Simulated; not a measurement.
# Mn2Ge (F-43m): further runs

Aim: see how the results for Mn2Ge move with the level of theory and the settings. Levels: r2SCAN, PBEsol. Tasks: single point, equation of state, band structure.

Program: an electronic-structure code. These are calculated values, not measurements. Logs are shortened: lines on timing, memory, paths and dates and some standing lists are left out, and cuts for length are marked.

**1. Starting point**

Symmetry: F-43m, No. 216, cubic system. The conventional cell has a = 5.462 Å, b = 5.462 Å, c = 5.462 Å, α = 90.00°, β = 90.00°, γ = 90.00°. Ge (site symmetry -43m) has 4 Mn at 2.37 Å as nearest neighbours. Mn (site symmetry -43m) has 4 Mn at 2.37 Å as nearest neighbours. Mn (site symmetry -43m) has 4 Ge at 2.37 Å and 4 Mn at 2.37 Å as nearest neighbours.

The cell comes from a database or a generator and needn't be the stable form of this composition.

**2. Single point, r2SCAN, collinear spin, ferromagnetic start, 12.76 Å³/atom (volume scaled by 0.94)**

input.yaml

```yaml
crystal:
  lattice:
    - [0.0, 2.6752094999, 2.6752094999]
    - [2.6752094999, 0.0, 2.6752094999]
    - [2.6752094999, 2.6752094999, 0.0]
  atoms:
    - { symbol: Ge, position: [0.75, 0.75, 0.75] }
    - { symbol: Mn, position: [0.25, 0.25, 0.25], spin: 4.0 }
    - { symbol: Mn, position: [0.0, 0.0, 0.0], spin: 4.0 }
hamiltonian:
  xc: r2scan
  pseudopotentials: { kind: paw }
magnetization:
  spin_polarized: true
kpoints:
  mp_grid: { grid: [8, 8, 8] }
scf:
  occupations: { method: fermi_dirac, width: 0.05 }
output:
  forces: true
  stress: true
  eigenvalues: true
```

Potentials or basis: built-in PAW.

The run is started by

```console
$ dft run input.yaml --threads 2 --pin off --max-ram 5632MiB --backend cpu --events-out ev --progress --plain --runs-dir out
```

Log:

```text
Warning: RAYON_NUM_THREADS=2 ignored (pool sized by the plan → 2); use --threads N
Engine: dft, aarch64-unknown-linux-gnu
Pseudopotentials: kind: paw
Pseudopotential: Ge, paw, valence charge 14, recommended cutoff 500 eV (meta_gga), Ge.paw
Pseudopotential: Mn, paw, valence charge 15, recommended cutoff 500 eV (meta_gga), Mn.paw
Functional definition: r2SCAN
  parameter k0 = 0.174
  parameter k1 = 0.065
  parameter a1 = 4.9479
  exchange = r2scan_x(k0 = k0, k1 = k1, a1 = a1)
  correlation = r2scan_c
Crystal: 3 atoms, lattice volume = 38.292 Å³
Basis set: ecut = 500 eV, 941 PW (Γ), exchange–correlation on 120×120×120 points (64 copies of the dense FFT grid, shifted against one another)
Bands: 32, of which v1, the nominal top of the filled ones, is band 22 counted from 1 (21 counted from 0)
Symmetry: 24 space group operations
Space group: F-43m (ITA 216), of the structure as read, at distance tolerance 3.4e-5 Å
Magnetic group: BNS 216.74 (UNI 1576), of the structure as read, at distance tolerance 3.4e-5 Å
k-points: 29 of 512 (time reversal used)
Non-local potential: Ge, projectors of the file, l = 0: 2, l = 1: 2, l = 2: 3, l = 3: 1
Non-local potential: Mn, projectors of the file, l = 0: 3, l = 1: 2, l = 2: 3, l = 3: 1
PAW form: soft (Blöchl's): semilocal exchange-correlation on the pseudo side does not see the compensation charge
PAW frozen core: Ge, regenerated for the run's functional (the file was generated under x = pbe(κ = 0.804, μ = 0.2195149727645171), c = pbe(β = 0.06672455060314922))
PAW frozen core: Mn, regenerated for the run's functional (the file was generated under x = pbe(κ = 0.804, μ = 0.2195149727645171), c = pbe(β = 0.06672455060314922))
PAW one-centre angular grid: Ge, 590 points (default); XC on 160 Gauss nodes
PAW one-centre angular grid: Mn, 590 points (default); XC on 160 Gauss nodes
Initial density: superposition of atomic densities (chi_scale 0.1, normalization cell)
Starting moments: Σ|m| = 8 μB on 2 of 3 sites
Initial wavefunctions: pseudopotential atomic-orbital guess
Functional: x = r2scan, c = r2scan; τ floored in thin density (d = 2e-4 eV/Å³)
iter 1 solved again at ethr=1.29e-3 eV; its pass at ethr=3.10e-3 eV (dr2=5.65e-1 eV) is discarded
SCF iter   1: F=—  HF=-12105.276621 eV  |F-HF|=—  |Δ(HF+E_count)|=         —  Δρ=4.66e-2 (↑4.66e-2 ↓2.72e-2)  dr2=5.85e-1  dr2_τ=2.06e-2  dr2_m=3.29e-1  M=6.953 μB ∫|m|=7.264 μB  β_m=1.00  ethr=1.29e-3  ⟨swp⟩=3.1  Hψ=10490  notcnv=0
Mixer restart at iter 1: flushing history
preconditioner: auto → Kerker (q_TF=auto, 2.792 Å⁻¹)  [metal: Δε(μ)=0.012 eV  Ē_g=17.687 eV  σ=0.050 eV  W_gap=0.06  n_scr=14 (ndim 8)  ℏωp=31.8 eV  f_vac=0.000  D(μ)=2.63/eV (n_scr^D=26)]
spin=Collinear: Kerker preconditioning applied to the charge; magnetization (m = ρ↑ − ρ↓) channel mixes plain (no charge-response kernel on spin).
SCF iter   2: F=—  HF=-12105.708981 eV  |F-HF|=—  |Δ(HF+E_count)|=   4.32e-1  Δρ=1.46e-2 (↑1.39e-2 ↓1.46e-2)  dr2=2.40e-1  dr2_τ=1.37e-3  dr2_m=8.84e-3  M=6.790 μB ∫|m|=7.253 μB  β_m=1.00  ethr=1.29e-3  ⟨swp⟩=3.7  Hψ=3968  notcnv=0  defer=68  κ⁻¹=1.0e0(r=1)
SCF iter   3: F=—  HF=-12118.821682 eV  |F-HF|=—  |Δ(HF+E_count)|=         —  Δρ=3.86e-1 (↑3.86e-1 ↓3.12e-1)  dr2=2.46e0  dr2_τ=6.34e-1  dr2_m=4.23e1  M=0.000 μB ∫|m|=4.260 μB  β_m=1.00  ethr=5.46e-4  ⟨swp⟩=2.0  Hψ=2639  notcnv=0  defer=146
Mixer restart at iter 3: flushing history
SCF iter   4: F=—  HF=-12111.824241 eV  |F-HF|=—  |Δ(HF+E_count)|=    7.00e0  Δρ=1.22e-1 (↑9.48e-2 ↓1.22e-1)  dr2=8.06e0  dr2_τ=2.59e-2  dr2_m=1.69e0  M=-0.002 μB ∫|m|=5.520 μB  β_m=0.30  ethr=1.14e-4  ⟨swp⟩=4.1  Hψ=5445  notcnv=0  defer=146
SCF iter   5: F=—  HF=-12110.288737 eV  |F-HF|=—  |Δ(HF+E_count)|=    1.54e0  Δρ=5.33e-2 (↑3.80e-2 ↓5.33e-2)  dr2=1.65e0  dr2_τ=2.55e-2  dr2_m=3.53e-1  M=-0.000 μB ∫|m|=5.247 μB  β_m=0.30  ethr=1.14e-4  ⟨swp⟩=4.1  Hψ=5209  notcnv=0  defer=144  κ⁻¹=1.0e0(r=1)
SCF iter   6: F=—  HF=-12110.243519 eV  |F-HF|=—  |Δ(HF+E_count)|=   4.52e-2  Δρ=1.16e-2 (↑8.63e-3 ↓1.16e-2)  dr2=1.73e-1  dr2_τ=8.22e-4  dr2_m=1.57e-2  M=-0.000 μB ∫|m|=5.072 μB  β_m=0.30  ethr=1.14e-4  ⟨swp⟩=3.2  Hψ=4481  notcnv=0  defer=154  κ⁻¹=1.3e-2(r=2)
SCF iter   7: F=—  HF=-12110.235696 eV  |F-HF|=—  |Δ(HF+E_count)|=   7.82e-3  Δρ=7.39e-3 (↑7.06e-3 ↓7.39e-3)  dr2=9.08e-2  dr2_τ=4.65e-4  dr2_m=5.98e-3  M=-0.000 μB ∫|m|=5.096 μB  β_m=0.30  ethr=1.14e-4  ⟨swp⟩=2.0  Hψ=2510  notcnv=0  defer=166  κ⁻¹=1.2e-3(r=3)
SCF iter   8: F=—  HF=-12110.177314 eV  |F-HF|=—  |Δ(HF+E_count)|=   5.84e-2  Δρ=6.03e-3 (↑4.43e-3 ↓6.03e-3)  dr2=2.37e-2  dr2_τ=1.14e-4  dr2_m=2.92e-3  M=-0.001 μB ∫|m|=5.208 μB  β_m=0.30  ethr=1.14e-4  ⟨swp⟩=3.1  Hψ=3761  notcnv=0  defer=166  κ⁻¹=2.5e-5(r=4)
SCF iter   9: F=—  HF=-12110.204190 eV  |F-HF|=—  |Δ(HF+E_count)|=   2.69e-2  Δρ=3.90e-3 (↑2.51e-3 ↓3.90e-3)  dr2=1.25e-2  dr2_τ=5.83e-5  dr2_m=4.53e-4  M=-0.000 μB ∫|m|=5.207 μB  β_m=0.30  ethr=5.38e-5  ⟨swp⟩=2.0  Hψ=2508  notcnv=0  defer=185  κ⁻¹=7.3e-6(r=5)
SCF iter  10: F=—  HF=-12110.214568 eV  |F-HF|=—  |Δ(HF+E_count)|=   1.04e-2  Δρ=2.93e-3 (↑1.76e-3 ↓2.93e-3)  dr2=7.38e-3  dr2_τ=3.00e-5  dr2_m=2.12e-4  M=-0.000 μB ∫|m|=5.217 μB  β_m=0.30  ethr=2.85e-5  ⟨swp⟩=1.4  Hψ=1934  notcnv=0  defer=185  κ⁻¹=5.3e-6(r=6)
SCF iter  11: F=—  HF=-12110.221334 eV  |F-HF|=—  |Δ(HF+E_count)|=   6.77e-3  Δρ=1.03e-3 (↑1.02e-3 ↓1.03e-3)  dr2=6.95e-4  dr2_τ=4.68e-6  dr2_m=1.46e-4  M=-0.000 μB ∫|m|=5.261 μB  β_m=0.30  ethr=1.68e-5  ⟨swp⟩=2.0  Hψ=3089  notcnv=0  defer=185  κ⁻¹=1.4e-6(r=7)
SCF iter  12: F=—  HF=-12110.221881 eV  |F-HF|=—  |Δ(HF+E_count)|=   5.47e-4  Δρ=5.89e-4 (↑5.89e-4 ↓5.11e-4)  dr2=2.83e-4  dr2_τ=1.62e-6  dr2_m=1.55e-5  M=-0.000 μB ∫|m|=5.263 μB  β_m=0.96  ethr=1.58e-6  ⟨swp⟩=2.0  Hψ=2415  notcnv=0  defer=185  κ⁻¹=4.0e-7(r=8)
SCF iter  13: F=—  HF=-12110.221911 eV  |F-HF|=—  |Δ(HF+E_count)|=   2.96e-5  Δρ=2.82e-4 (↑2.82e-4 ↓2.43e-4)  dr2=5.63e-5  dr2_τ=4.93e-7  dr2_m=6.53e-6  M=-0.000 μB ∫|m|=5.263 μB  β_m=1.00  ethr=6.43e-7  ⟨swp⟩=2.7  Hψ=2760  notcnv=0  defer=185  κ⁻¹=1.1e-6(r=8)
SCF iter  14: F=—  HF=-12110.221931 eV  |F-HF|=—  |Δ(HF+E_count)|=   2.02e-5  Δρ=6.94e-5 (↑6.91e-5 ↓6.94e-5)  dr2=3.90e-6  dr2_τ=5.83e-8  dr2_m=7.42e-8  M=-0.000 μB ∫|m|=5.264 μB  β_m=1.00  ethr=1.28e-7  ⟨swp⟩=2.0  Hψ=2301  notcnv=0  defer=185  κ⁻¹=7.3e-6(r=8)
SCF iter  15: F=—  HF=-12110.221940 eV  |F-HF|=—  |Δ(HF+E_count)|=   8.88e-6  Δρ=5.23e-5 (↑3.61e-5 ↓5.23e-5)  dr2=1.10e-6  dr2_τ=1.12e-8  dr2_m=2.23e-7  M=-0.000 μB ∫|m|=5.263 μB  β_m=1.00  ethr=8.86e-9  ⟨swp⟩=2.0  Hψ=3138  notcnv=0  defer=185  κ⁻¹=1.2e-6(r=8)
SCF iter  16: F=—  HF=-12110.221941 eV  |F-HF|=—  |Δ(HF+E_count)|=   7.47e-7  Δρ=2.91e-5 (↑2.46e-5 ↓2.91e-5)  dr2=6.70e-7  dr2_τ=5.04e-9  dr2_m=3.80e-8  M=-0.000 μB ∫|m|=5.263 μB  β_m=1.00  ethr=2.51e-9  ⟨swp⟩=2.0  Hψ=3134  notcnv=0  defer=185  κ⁻¹=1.5e-6(r=8)
SCF iter  17: F=—  HF=-12110.221940 eV  |F-HF|=—  |Δ(HF+E_count)|=   8.85e-7  Δρ=1.57e-5 (↑1.31e-5 ↓1.57e-5)  dr2=2.13e-7  dr2_τ=6.06e-10  dr2_m=2.07e-9  M=-0.000 μB ∫|m|=5.263 μB  β_m=1.00  ethr=1.52e-9  ⟨swp⟩=2.0  Hψ=3107  notcnv=0  defer=185  κ⁻¹=5.9e-7(r=8)
SCF iter  18: F=—  HF=-12110.221940 eV  |F-HF|=—  |Δ(HF+E_count)|=   1.58e-7  Δρ=1.24e-5 (↑1.10e-5 ↓1.24e-5)  dr2=1.38e-7  dr2_τ=3.50e-10  dr2_m=1.99e-9  M=-0.000 μB ∫|m|=5.262 μB  β_m=1.00  ethr=4.84e-10  ⟨swp⟩=1.4  Hψ=1886  notcnv=0  defer=185  κ⁻¹=3.0e-7(r=8)
SCF iter  19: F=—  HF=-12110.221940 eV  |F-HF|=—  |Δ(HF+E_count)|=   2.96e-9  Δρ=6.62e-6 (↑6.62e-6 ↓6.52e-6)  dr2=4.33e-8  dr2_τ=1.63e-10  dr2_m=2.17e-10  M=-0.000 μB ∫|m|=5.262 μB  β_m=1.00  ethr=3.13e-10  ⟨swp⟩=1.0  Hψ=1856  notcnv=0  defer=185  κ⁻¹=2.5e-6(r=8)
SCF iter  20: F=-12110.221940 eV  HF=-12110.221940 eV  |F-HF|=2.72e-8  |Δ(HF+E_count)|=   5.41e-9  Δρ=5.97e-6 (↑2.53e-6 ↓5.97e-6)  dr2=2.90e-8  dr2_τ=1.04e-10  dr2_m=1.14e-9  M=-0.000 μB ∫|m|=5.262 μB  ethr=9.85e-11  ⟨swp⟩=7.8  Hψ=8428  notcnv=0
SCF 1 converged in 20 iterations: F = -12110.221940 eV  dr2 = 2.90e-8
WARN: the starting moments were not kept: 1 of 2 ended reversed and 1 kept their direction, counting a site from 0.1 μB. The largest reversed, site 1 (counted from 0, in the order of the report's site_moments_mub), started with +4.0 μB and closes at -2.4e0 μB in its sphere. The net magnetisation is 3.1e-4 μB in size, at most 0.1 of the 8 μB that the starting moments add up to as vectors. The SCF closed on another magnetic arrangement than the starting moments describe; that does not show which of the two is lower. To try another start: change the starting moments (crystal.atoms[].spin, magnetization.per_species, magnetization.initial_magnetization, or on a non-collinear deck that types none of these the spinor_matrix: blocks that start its atoms; where the total moment is fixed, keep their sum and leave initial_magnetization as it is; typed ones take the place of any that the run laid by itself, positive ones on a crystal's lanthanoids without a Hubbard term where scf.initial_density.shell_occupations: [] is typed); see also scf.mixing.spin_hold.
this state was not tested for a lower state beside it, because the mixer in use, unlike msr1, does not test its closes by its own steps (another_mixer; see scf.mixing.algorithm and scf.lower_state_search)
SCF converged after 20 iterations
Magnetization: -0.0003 μB (21.9998 up, 22.0002 down)
Absolute magnetization: 5.2637 μB (∫|ρ↑−ρ↓|, with the PAW one-centre terms)
Spin contamination: 1.9991 ħ² per cell (⟨S²⟩ above its minimum at these occupations)
Per-site moments (μB) at R_I (Å): [(0.031142399219285837, 0.9556797472855311), (-2.4107097218313953, 0.9556797472855311), (2.259366588565387, 0.9556797472855311)]
Free energy (F): -12110.221940 eV
Harris-Foulkes:  -12110.221940 eV  (|F-HF|=2.72e-8)
Internal energy: -12110.214329 eV  (E = F + TS)
E sigma→0 (E₀):  -12110.218134 eV
Entropy (-TS):   -0.007611 eV (-2.537 meV/atom)
Fermi energy:    16.762847 eV
--- Per-component energies (eV) ---
  E_band       = -497.126629
  E_kinetic    = 734.642455
  E_local      = -5710.401765  (includes V_loc(G=0)·N_el)
  E_nonlocal   = 906.619348
  E_hartree    = 2449.843008
  E_xc         = -294.827703
  E_vxc        = -400.875057  (∫ρ·V_xc dr)
  E_paw        = -4654.112888  (= ΣΔE_a)
  E_vpaw       = -953.696433  (= ΣTr[D̂ρ^β])
  E_aug_tail   = 0.000008  (compensation charges beyond the density's cutoff)
  E_vtau       = 26.901730  (kinetic-family band-sum trace: ∫τ·v_τ [+ j·A + Jᵃ·Aᵃ] dr)
  E_ewald      = -5540.324940
  E_core_change = -1.651852  (= ΣΔE_core)
  E_smearing   = -0.007611  (= −TS)
  E_closure    = -0.000000  (closes the sum)
  Σ components = -12110.221940   (vs F -12110.221940, Δ=0.00e0)
--- Forces (eV/Å), atoms counted from 1 ---
  atom   1  Ge     0.00000000    -0.00000000     0.00000000
  atom   2  Mn    -0.00000000    -0.00000000     0.00000000
  atom   3  Mn    -0.00000000     0.00000000    -0.00000000
  max |Σ_I F_I| component: 1.62e-16 eV/Å
--- Stress (GPa, compression-positive) ---
       28.354753      -0.000000      -0.000000
        0.000000      28.354753      -0.000000
       -0.000000      -0.000000      28.354753
  P = ⅓ Tr σ = 28.3548 GPa (283.548 kbar)
--- Band table (eV; the first three rows and the last of 58) ---
  k-point 0 ↑: bands = ["-66.9461", "-63.5808", "-34.4810", "-34.4810", "-34.4810", "-31.0891", "-31.0891", "-31.0891", "-7.7708", "-7.7708", "-7.7708", "-7.7570", "-7.7570", "4.4669", "12.8310", "12.8310", "12.8310", "13.4968", "13.4968", "16.4813", "16.4813", "16.4813", "18.6719", "18.6719", "21.7549", "21.7549", "21.7549", "23.4920", "26.3436", "26.3436", "26.3436", "28.8547"]
  k-point 1 ↑: bands = ["-66.9456", "-63.5812", "-34.4820", "-34.4820", "-34.4816", "-31.0903", "-31.0883", "-31.0883", "-7.7714", "-7.7702", "-7.7702", "-7.7555", "-7.7555", "4.7092", "12.6777", "12.7351", "12.7351", "13.6382", "13.6382", "15.9933", "16.4347", "16.4347", "18.6155", "18.6155", "20.7971", "21.8615", "21.8615", "24.2164", "26.0204", "26.2099", "26.2099", "28.8893"]
  k-point 2 ↑: bands = ["-66.9445", "-63.5824", "-34.4843", "-34.4843", "-34.4831", "-31.0929", "-31.0863", "-31.0863", "-7.7727", "-7.7688", "-7.7688", "-7.7522", "-7.7522", "5.3927", "12.1193", "12.6020", "12.6020", "13.8585", "13.8585", "15.0029", "16.3594", "16.3594", "18.5217", "18.5217", "19.7592", "22.0545", "22.0545", "23.3520", "25.4566", "25.4566", "27.7039", "29.2499"]
  k-point 28 ↓: bands = ["-67.1205", "-63.7076", "-34.6419", "-34.6403", "-34.6170", "-31.2636", "-31.2394", "-31.2356", "-7.7595", "-7.7529", "-7.7509", "-7.7478", "-7.7393", "7.5597", "11.9145", "12.4280", "12.8090", "14.2751", "14.4109", "14.7578", "14.8420", "15.5666", "17.1044", "17.2750", "18.2105", "18.5154", "19.4625", "25.7853", "25.9703", "27.0250", "28.3243", "33.2145"]
```

Run time: 20 s. Hardware: 2 threads of Arm Neoverse V1, shared host; peak memory 0.51 GiB.

Results:

| Quantity | Value |
| --- | --- |
| Free energy | -12110.2219 eV |
| Pressure | 28.4 GPa |
| Band gap on the k mesh | none (metal or under the smearing width) |
| Net moment | 0.00 μB per cell |
| Absolute moment | 5.26 μB per cell |
| Site moments | Ge +0.03; Mn -2.41, +2.26 μB |

Caveat: the magnetic or orbital state may not be the lowest; the PAW data sets come from PBE, with cores solved anew for the run's functional, which leaves a small shift of forces and pressure; the starting moments weren't kept.

**3. Single point, r2SCAN, collinear spin, ferromagnetic start, 13.04 Å³/atom (volume scaled by 0.96)**

Edit input.yaml of step 2 so:

```diff
@@ -2,5 +2,5 @@
   lattice:
-    - [0.0, 2.6752094999, 2.6752094999]
-    - [2.6752094999, 0.0, 2.6752094999]
-    - [2.6752094999, 2.6752094999, 0.0]
+    - [0.0, 2.6940496241, 2.6940496241]
+    - [2.6940496241, 0.0, 2.6940496241]
+    - [2.6940496241, 2.6940496241, 0.0]
   atoms:
```

Potentials or basis: built-in PAW.

The run is started by

```console
$ dft run input.yaml --threads 2 --pin off --max-ram 5632MiB --backend cpu --events-out ev --progress --plain --runs-dir out
```

It took 21 s on 2 threads of Arm Neoverse V1, shared host; peak memory 0.51 GiB.

It converged, with:

```yaml
Free_energy: -12110.3571 eV
Pressure: 24.9 GPa
Band_gap_on_the_k_mesh: none (metal or under the smearing width)
Net_moment: 0.00 μB per cell
Absolute_moment: 5.53 μB per cell
Site_moments: Ge -0.03; Mn +2.54, -2.38 μB
```

Caveat: the magnetic or orbital state may not be the lowest; the PAW data sets come from PBE, with cores solved anew for the run's functional, which leaves a small shift of forces and pressure; the starting moments weren't kept.

**4. Single point, r2SCAN, collinear spin, ferromagnetic start, 13.31 Å³/atom (volume scaled by 0.98)**

Edit input.yaml of step 3 so:

```diff
@@ -2,5 +2,5 @@
   lattice:
-    - [0.0, 2.6940496241, 2.6940496241]
-    - [2.6940496241, 0.0, 2.6940496241]
-    - [2.6940496241, 2.6940496241, 0.0]
+    - [0.0, 2.7126298638, 2.7126298638]
+    - [2.7126298638, 0.0, 2.7126298638]
+    - [2.7126298638, 2.7126298638, 0.0]
   atoms:
```

The run is started by

```console
$ dft run input.yaml --threads 2 --pin off --max-ram 5632MiB --backend cpu --events-out ev --progress --plain --runs-dir out
```

Wall time 21 s (2 threads of Arm Neoverse V1, shared host); peak memory 0.52 GiB.

Results (log left out):

| Quantity | Value |
| --- | --- |
| Free energy | -12110.4757 eV |
| Pressure | 21.8 GPa |
| Band gap on the k mesh | none (metal or under the smearing width) |
| Net moment | 0.01 μB per cell |
| Absolute moment | 5.79 μB per cell |
| Site moments | Ge -0.03; Mn +2.67, -2.50 μB |

Caveat: the magnetic or orbital state may not be the lowest; the PAW data sets come from PBE, with cores solved anew for the run's functional, which leaves a small shift of forces and pressure; the starting moments weren't kept.

**5. Single point, r2SCAN, collinear spin, ferromagnetic start, 13.58 Å³/atom**

Edit input.yaml of step 4 so:

```diff
@@ -2,5 +2,5 @@
   lattice:
-    - [0.0, 2.7126298638, 2.7126298638]
-    - [2.7126298638, 0.0, 2.7126298638]
-    - [2.7126298638, 2.7126298638, 0.0]
+    - [0.0, 2.730959, 2.730959]
+    - [2.730959, 0.0, 2.730959]
+    - [2.730959, 2.730959, 0.0]
   atoms:
```

The run is started by

```console
$ dft run input.yaml --threads 2 --pin off --max-ram 5632MiB --backend cpu --events-out ev --progress --plain --runs-dir out
```

Run time: 23 s. Hardware: 2 threads of Arm Neoverse V1, shared host; peak memory 0.52 GiB.

Results (log left out):

- Free energy: -12110.5797 eV
- Pressure: 19.1 GPa
- Band gap on the k mesh: none (metal or under the smearing width)
- Net moment: 0.03 μB per cell
- Absolute moment: 6.03 μB per cell
- Site moments: Ge -0.03; Mn +2.79, -2.61 μB

Caveat: the magnetic or orbital state may not be the lowest; the PAW data sets come from PBE, with cores solved anew for the run's functional, which leaves a small shift of forces and pressure; the starting moments weren't kept.

**6. Single point, r2SCAN, collinear spin, ferromagnetic start, 13.85 Å³/atom (volume scaled by 1.02)**

Edit input.yaml of step 5 so:

```diff
@@ -2,5 +2,5 @@
   lattice:
-    - [0.0, 2.730959, 2.730959]
-    - [2.730959, 0.0, 2.730959]
-    - [2.730959, 2.730959, 0.0]
+    - [0.0, 2.7490453483, 2.7490453483]
+    - [2.7490453483, 0.0, 2.7490453483]
+    - [2.7490453483, 2.7490453483, 0.0]
   atoms:
```

Potentials or basis: built-in PAW.

The run is started by

```console
$ dft run input.yaml --threads 2 --pin off --max-ram 5632MiB --backend cpu --events-out ev --progress --plain --runs-dir out
```

It took 21 s on 2 threads of Arm Neoverse V1, shared host; peak memory 0.52 GiB.

It converged, with:

| Item | Value |
| --- | --- |
| Free energy | -12110.6705 eV |
| Pressure | 16.6 GPa |
| Band gap on the k mesh | none (metal or under the smearing width) |
| Net moment | 0.06 μB per cell |
| Absolute moment | 6.25 μB per cell |
| Site moments | Ge -0.02; Mn +2.91, -2.71 μB |

Caveat: the magnetic or orbital state may not be the lowest; the PAW data sets come from PBE, with cores solved anew for the run's functional, which leaves a small shift of forces and pressure; the starting moments weren't kept.

**7. Single point, r2SCAN, collinear spin, ferromagnetic start, 14.12 Å³/atom (volume scaled by 1.04)**

Edit input.yaml of step 6 so:

```diff
@@ -2,5 +2,5 @@
   lattice:
-    - [0.0, 2.7490453483, 2.7490453483]
-    - [2.7490453483, 0.0, 2.7490453483]
-    - [2.7490453483, 2.7490453483, 0.0]
+    - [0.0, 2.7668967923, 2.7668967923]
+    - [2.7668967923, 0.0, 2.7668967923]
+    - [2.7668967923, 2.7668967923, 0.0]
   atoms:
```

The run is started by

```console
$ dft run input.yaml --threads 2 --pin off --max-ram 5632MiB --backend cpu --events-out ev --progress --plain --runs-dir out
```

It took 33 s on 2 threads of Arm Neoverse V1, shared host; peak memory 0.53 GiB.

It converged, with:

| Quantity | Value |
| --- | --- |
| Free energy | -12110.7490 eV |
| Pressure | 14.3 GPa |
| Band gap on the k mesh | none (metal or under the smearing width) |
| Net moment | 0.09 μB per cell |
| Absolute moment | 6.45 μB per cell |
| Site moments | Ge -0.02; Mn +3.02, -2.79 μB |

Caveat: the magnetic or orbital state may not be the lowest; the PAW data sets come from PBE, with cores solved anew for the run's functional, which leaves a small shift of forces and pressure; the starting moments weren't kept.

[end of part 1 of 2]
